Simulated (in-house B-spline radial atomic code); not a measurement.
# Fr⁵²⁺: binding energies from hole states, part 2 of 2

How tightly is each shell of Fr⁵²⁺ bound, and how much do the other electrons relax when one leaves?

Calculated with an in-house B-spline radial atomic code; Dirac-Coulomb Hartree-Fock. How tightly is each shell of Fr⁵²⁺ bound, and how much do the other electrons relax when one leaves? The steps go on from the part before.

### Step 7. The 3p1/2 hole

Input settings:

```ini
Z = 87
electrons = 34.0
configuration = 1s2 2s2 2p6 3s2 3p-1 3p+4 3d10 4s2 4p5
hamiltonian = dirac
method = hf
spin_polarised = False
nucleus = fermi
rms_radius = 5.6951
mass_number = 223
atomic_mass = 223.019734241
speed_of_light = 137.035999084
```

Results of the run:

```text
status: converged
iterations: 8
energy [hartree]: {"total": -22022.5849745, "kinetic": 26541.9614978, "nuclear": -52239.4060181, "coulomb": 3973.7159586, "exact_exchange": -298.85641271}
breit [hartree]: {"gaunt": 32.26785, "retardation": -3.33021, "frequency_dependence": -0.7722506}
qed [hartree]: {"self_energy": 26.72302, "uehling": -6.137849, "wichmann_kroll": 0.3053692}
recoil [hartree]: 0.03393172
total_with_corrections [hartree]: -21973.4951124
orbitals [hartree, bohr; first row names the columns]:
  - ["name", "occ", "eps", "<r>"]
  - ["1s1/2", 2.0, -3854.6155, 0.0148]
  - ["2s1/2", 2.0, -800.41268, 0.061323]
  - ["2p1/2", 2.0, -773.54413, 0.050119]
  - ["2p3/2", 4.0, -666.42348, 0.059521]
  - ["3s1/2", 2.0, -276.57623, 0.15668]
  - ["3p1/2", 1.0, -265.53036, 0.14805]
  - ["3p3/2", 4.0, -239.45961, 0.16337]
  - ["3d3/2", 4.0, -221.03448, 0.14111]
  - ["3d5/2", 6.0, -216.04645, 0.14588]
  - ["4s1/2", 2.0, -131.94822, 0.31356]
  - ["4p1/2", 1.6667, -126.4512, 0.30837]
  - ["4p3/2", 3.3333, -117.99016, 0.33127]
sum_r [bohr^k]: {"-1": 600.5473, "1": 5.290466, "2": 1.295986}
energy_minus_base [hartree]: 259.662832
energy_minus_base_with_corrections [hartree]: 259.008924
```

Wall time 0.45 s (1 thread, shared host).

### Step 8. The 3p3/2 hole

The settings differ from step 7 so:

```diff
@@ -2,3 +2,3 @@
 electrons = 34.0
-configuration = 1s2 2s2 2p6 3s2 3p-1 3p+4 3d10 4s2 4p5
+configuration = 1s2 2s2 2p6 3s2 3p-2 3p+3 3d10 4s2 4p5
 hamiltonian = dirac
```

Results of the run:

```text
status: converged
iterations: 8
energy [hartree]: {"total": -22048.060288, "kinetic": 26636.190223, "nuclear": -52370.2000975, "coulomb": 3986.03828944, "exact_exchange": -300.088703046}
breit [hartree]: {"gaunt": 32.50965, "retardation": -3.329965, "frequency_dependence": -0.727734}
qed [hartree]: {"self_energy": 26.71782, "uehling": -6.150473, "wichmann_kroll": 0.3060958}
recoil [hartree]: 0.03370438
total_with_corrections [hartree]: -21998.7011893
orbitals [hartree, bohr; first row names the columns]:
  - ["name", "occ", "eps", "<r>"]
  - ["1s1/2", 2.0, -3853.4869, 0.014801]
  - ["2s1/2", 2.0, -799.84665, 0.061339]
  - ["2p1/2", 2.0, -773.31676, 0.050074]
  - ["2p3/2", 4.0, -665.70603, 0.059588]
  - ["3s1/2", 2.0, -276.3308, 0.15672]
  - ["3p1/2", 2.0, -264.97835, 0.14764]
  - ["3p3/2", 3.0, -239.29541, 0.16451]
  - ["3d3/2", 4.0, -221.12311, 0.14124]
  - ["3d5/2", 6.0, -215.56631, 0.14597]
  - ["4s1/2", 2.0, -131.88654, 0.31371]
  - ["4p1/2", 1.6667, -126.51051, 0.3087]
  - ["4p3/2", 3.3333, -117.89017, 0.33054]
sum_r [bohr^k]: {"-1": 602.0508, "1": 5.27756, "2": 1.291889}
energy_minus_base [hartree]: 234.187519
energy_minus_base_with_corrections [hartree]: 233.802847
```

Wall time 0.45 s (1 thread, shared host).

### Step 9. The 3d3/2 hole

The settings differ from step 8 so:

```diff
@@ -2,3 +2,3 @@
 electrons = 34.0
-configuration = 1s2 2s2 2p6 3s2 3p-2 3p+3 3d10 4s2 4p5
+configuration = 1s2 2s2 2p6 3s2 3p6 3d-3 3d+6 4s2 4p5
 hamiltonian = dirac
```

Results of the run:

```text
status: converged
iterations: 8
energy [hartree]: {"total": -22066.6104664, "kinetic": 26657.3498546, "nuclear": -52396.4216673, "coulomb": 3973.34143552, "exact_exchange": -300.880089246}
breit [hartree]: {"gaunt": 32.63442, "retardation": -3.367227, "frequency_dependence": -0.7641106}
qed [hartree]: {"self_energy": 26.78143, "uehling": -6.150982, "wichmann_kroll": 0.3061534}
recoil [hartree]: 0.0338473
total_with_corrections [hartree]: -22017.1369324
orbitals [hartree, bohr; first row names the columns]:
  - ["name", "occ", "eps", "<r>"]
  - ["1s1/2", 2.0, -3853.4402, 0.014802]
  - ["2s1/2", 2.0, -800.49175, 0.06134]
  - ["2p1/2", 2.0, -773.64289, 0.050068]
  - ["2p3/2", 4.0, -666.50073, 0.059541]
  - ["3s1/2", 2.0, -277.00343, 0.15659]
  - ["3p1/2", 2.0, -265.03277, 0.14758]
  - ["3p3/2", 4.0, -239.60534, 0.16331]
  - ["3d3/2", 3.0, -221.57711, 0.14104]
  - ["3d5/2", 6.0, -216.24717, 0.14577]
  - ["4s1/2", 2.0, -131.98733, 0.3135]
  - ["4p1/2", 1.6667, -126.56629, 0.30855]
  - ["4p3/2", 3.3333, -118.01095, 0.33123]
sum_r [bohr^k]: {"-1": 602.3522, "1": 5.295268, "2": 1.297318}
energy_minus_base [hartree]: 215.63734
energy_minus_base_with_corrections [hartree]: 215.367104
```

Wall time 0.45 s (1 thread, shared host).

### Step 10. The 3d5/2 hole

The settings differ from step 9 so:

```diff
@@ -2,3 +2,3 @@
 electrons = 34.0
-configuration = 1s2 2s2 2p6 3s2 3p6 3d-3 3d+6 4s2 4p5
+configuration = 1s2 2s2 2p6 3s2 3p6 3d-4 3d+5 4s2 4p5
 hamiltonian = dirac
```

Results of the run:

```text
status: converged
iterations: 8
energy [hartree]: {"total": -22071.9093405, "kinetic": 26673.4942329, "nuclear": -52421.6595753, "coulomb": 3977.36775177, "exact_exchange": -301.111749767}
breit [hartree]: {"gaunt": 32.72352, "retardation": -3.368039, "frequency_dependence": -0.7604139}
qed [hartree]: {"self_energy": 26.76766, "uehling": -6.150735, "wichmann_kroll": 0.3061417}
recoil [hartree]: 0.03383277
total_with_corrections [hartree]: -22022.3573767
orbitals [hartree, bohr; first row names the columns]:
  - ["name", "occ", "eps", "<r>"]
  - ["1s1/2", 2.0, -3853.1453, 0.014802]
  - ["2s1/2", 2.0, -800.26955, 0.061345]
  - ["2p1/2", 2.0, -773.63099, 0.050093]
  - ["2p3/2", 4.0, -666.12515, 0.059534]
  - ["3s1/2", 2.0, -276.93163, 0.15662]
  - ["3p1/2", 2.0, -265.36359, 0.14754]
  - ["3p3/2", 4.0, -239.36416, 0.1634]
  - ["3d3/2", 4.0, -221.56372, 0.14107]
  - ["3d5/2", 5.0, -216.11911, 0.14583]
  - ["4s1/2", 2.0, -131.96886, 0.31354]
  - ["4p1/2", 1.6667, -126.57989, 0.30854]
  - ["4p3/2", 3.3333, -117.97784, 0.3313]
sum_r [bohr^k]: {"-1": 602.6423, "1": 5.291625, "2": 1.296366}
energy_minus_base [hartree]: 210.338466
energy_minus_base_with_corrections [hartree]: 210.146659
```

Wall time 0.45 s (1 thread, shared host).

### Step 11. The 4s hole

The settings differ from step 10 so:

```diff
@@ -2,3 +2,3 @@
 electrons = 34.0
-configuration = 1s2 2s2 2p6 3s2 3p6 3d-4 3d+5 4s2 4p5
+configuration = 1s2 2s2 2p6 3s2 3p6 3d10 4s1 4p5
 hamiltonian = dirac
```

Results of the run:

```text
status: converged
iterations: 8
energy [hartree]: {"total": -22153.6830726, "kinetic": 26721.5384235, "nuclear": -52622.0226422, "coulomb": 4052.87578788, "exact_exchange": -306.074641756}
breit [hartree]: {"gaunt": 32.81479, "retardation": -3.384721, "frequency_dependence": -0.7637531}
qed [hartree]: {"self_energy": 26.63088, "uehling": -6.118201, "wichmann_kroll": 0.3045932}
recoil [hartree]: 0.03367876
total_with_corrections [hartree]: -22104.1658065
orbitals [hartree, bohr; first row names the columns]:
  - ["name", "occ", "eps", "<r>"]
  - ["1s1/2", 2.0, -3850.2063, 0.014802]
  - ["2s1/2", 2.0, -797.11246, 0.061373]
  - ["2p1/2", 2.0, -770.43739, 0.050101]
  - ["2p3/2", 4.0, -663.1083, 0.059571]
  - ["3s1/2", 2.0, -274.93655, 0.15722]
  - ["3p1/2", 2.0, -263.23479, 0.14805]
  - ["3p3/2", 4.0, -237.6536, 0.16394]
  - ["3d3/2", 4.0, -219.27236, 0.14176]
  - ["3d5/2", 6.0, -213.93625, 0.14655]
  - ["4s1/2", 1.0, -131.38339, 0.31469]
  - ["4p1/2", 1.6667, -125.63504, 0.31009]
  - ["4p3/2", 3.3333, -117.14918, 0.33306]
sum_r [bohr^k]: {"-1": 604.9448, "1": 5.145209, "2": 1.22142}
energy_minus_base [hartree]: 128.564734
energy_minus_base_with_corrections [hartree]: 128.33823
```

It took 0.46 s on 1 thread, shared host.

### Step 12. The 4p hole

The settings differ from step 11 so:

```diff
@@ -2,3 +2,3 @@
 electrons = 34.0
-configuration = 1s2 2s2 2p6 3s2 3p6 3d10 4s1 4p5
+configuration = 1s2 2s2 2p6 3s2 3p6 3d10 4s2 4p4
 hamiltonian = dirac
```

Results of the run:

```text
status: converged
iterations: 8
energy [hartree]: {"total": -22164.731622, "kinetic": 26749.6870434, "nuclear": -52662.6565098, "coulomb": 4055.62882871, "exact_exchange": -307.390984365}
breit [hartree]: {"gaunt": 32.78496, "retardation": -3.37508, "frequency_dependence": -0.7551205}
qed [hartree]: {"self_energy": 26.74429, "uehling": -6.146669, "wichmann_kroll": 0.3059175}
recoil [hartree]: 0.03380951
total_with_corrections [hartree]: -22115.1395133
orbitals [hartree, bohr; first row names the columns]:
  - ["name", "occ", "eps", "<r>"]
  - ["1s1/2", 2.0, -3850.1817, 0.014802]
  - ["2s1/2", 2.0, -797.11712, 0.061363]
  - ["2p1/2", 2.0, -770.37613, 0.050102]
  - ["2p3/2", 4.0, -663.0455, 0.059571]
  - ["3s1/2", 2.0, -274.95065, 0.15707]
  - ["3p1/2", 2.0, -263.14268, 0.14806]
  - ["3p3/2", 4.0, -237.56625, 0.16397]
  - ["3d3/2", 4.0, -219.19445, 0.14177]
  - ["3d5/2", 6.0, -213.85922, 0.14656]
  - ["4s1/2", 2.0, -131.02574, 0.31494]
  - ["4p1/2", 1.3333, -125.77848, 0.31009]
  - ["4p3/2", 2.6667, -117.30788, 0.33291]
sum_r [bohr^k]: {"-1": 605.4123, "1": 5.134485, "2": 1.212804}
energy_minus_base [hartree]: 117.516185
energy_minus_base_with_corrections [hartree]: 117.364523
```

It took 0.44 s on 1 thread, shared host.

### Step 13. Results

What follows sums up all 2 parts.

| hole | ΔSCF (eV) | with Breit, QED, recoil (eV) | −ε of the parent (eV) | −ε less ΔSCF (eV) |
| --- | --- | --- | --- | --- |
| 1s | 104597.4 | 103989.2 | 104659.3 | 61.87 |
| 2s | 21566.8 | 21484.1 | 21590.9 | 24.02 |
| 2p1/2 | 20832.8 | 20751.4 | 20861.7 | 28.93 |
| 2p3/2 | 17918.4 | 17869.5 | 17942.7 | 24.29 |
| 3s | 7388.31 | 7369.52 | 7393.56 | 5.25 |
| 3p1/2 | 7065.79 | 7047.99 | 7071.88 | 6.10 |
| 3p3/2 | 6372.57 | 6362.10 | 6377.41 | 4.84 |
| 3d3/2 | 5867.79 | 5860.44 | 5874.54 | 6.75 |
| 3d5/2 | 5723.60 | 5718.38 | 5729.83 | 6.23 |
| 4s | 3498.42 | 3492.26 | 3499.07 | 0.65 |
| 4p | 3197.78 | 3193.65 | - | - |

What this shows: Every ΔSCF value lies below −ε, since the other electrons relax into the hole: by 61.9 eV for 1s and 0.65 eV for 4s. The spin-orbit splitting of the 2p hole is 2881.89 eV with those corrections. Two partly filled shells share a symmetry and can mix in the average, which may lower the energy, in these hole states: 2p1/2; 2p3/2; 3p1/2; 3p3/2. A dash stands where an open shell is averaged over j, so that no single parent level belongs to the hole. Values are for the free ion, measured from the vacuum level.
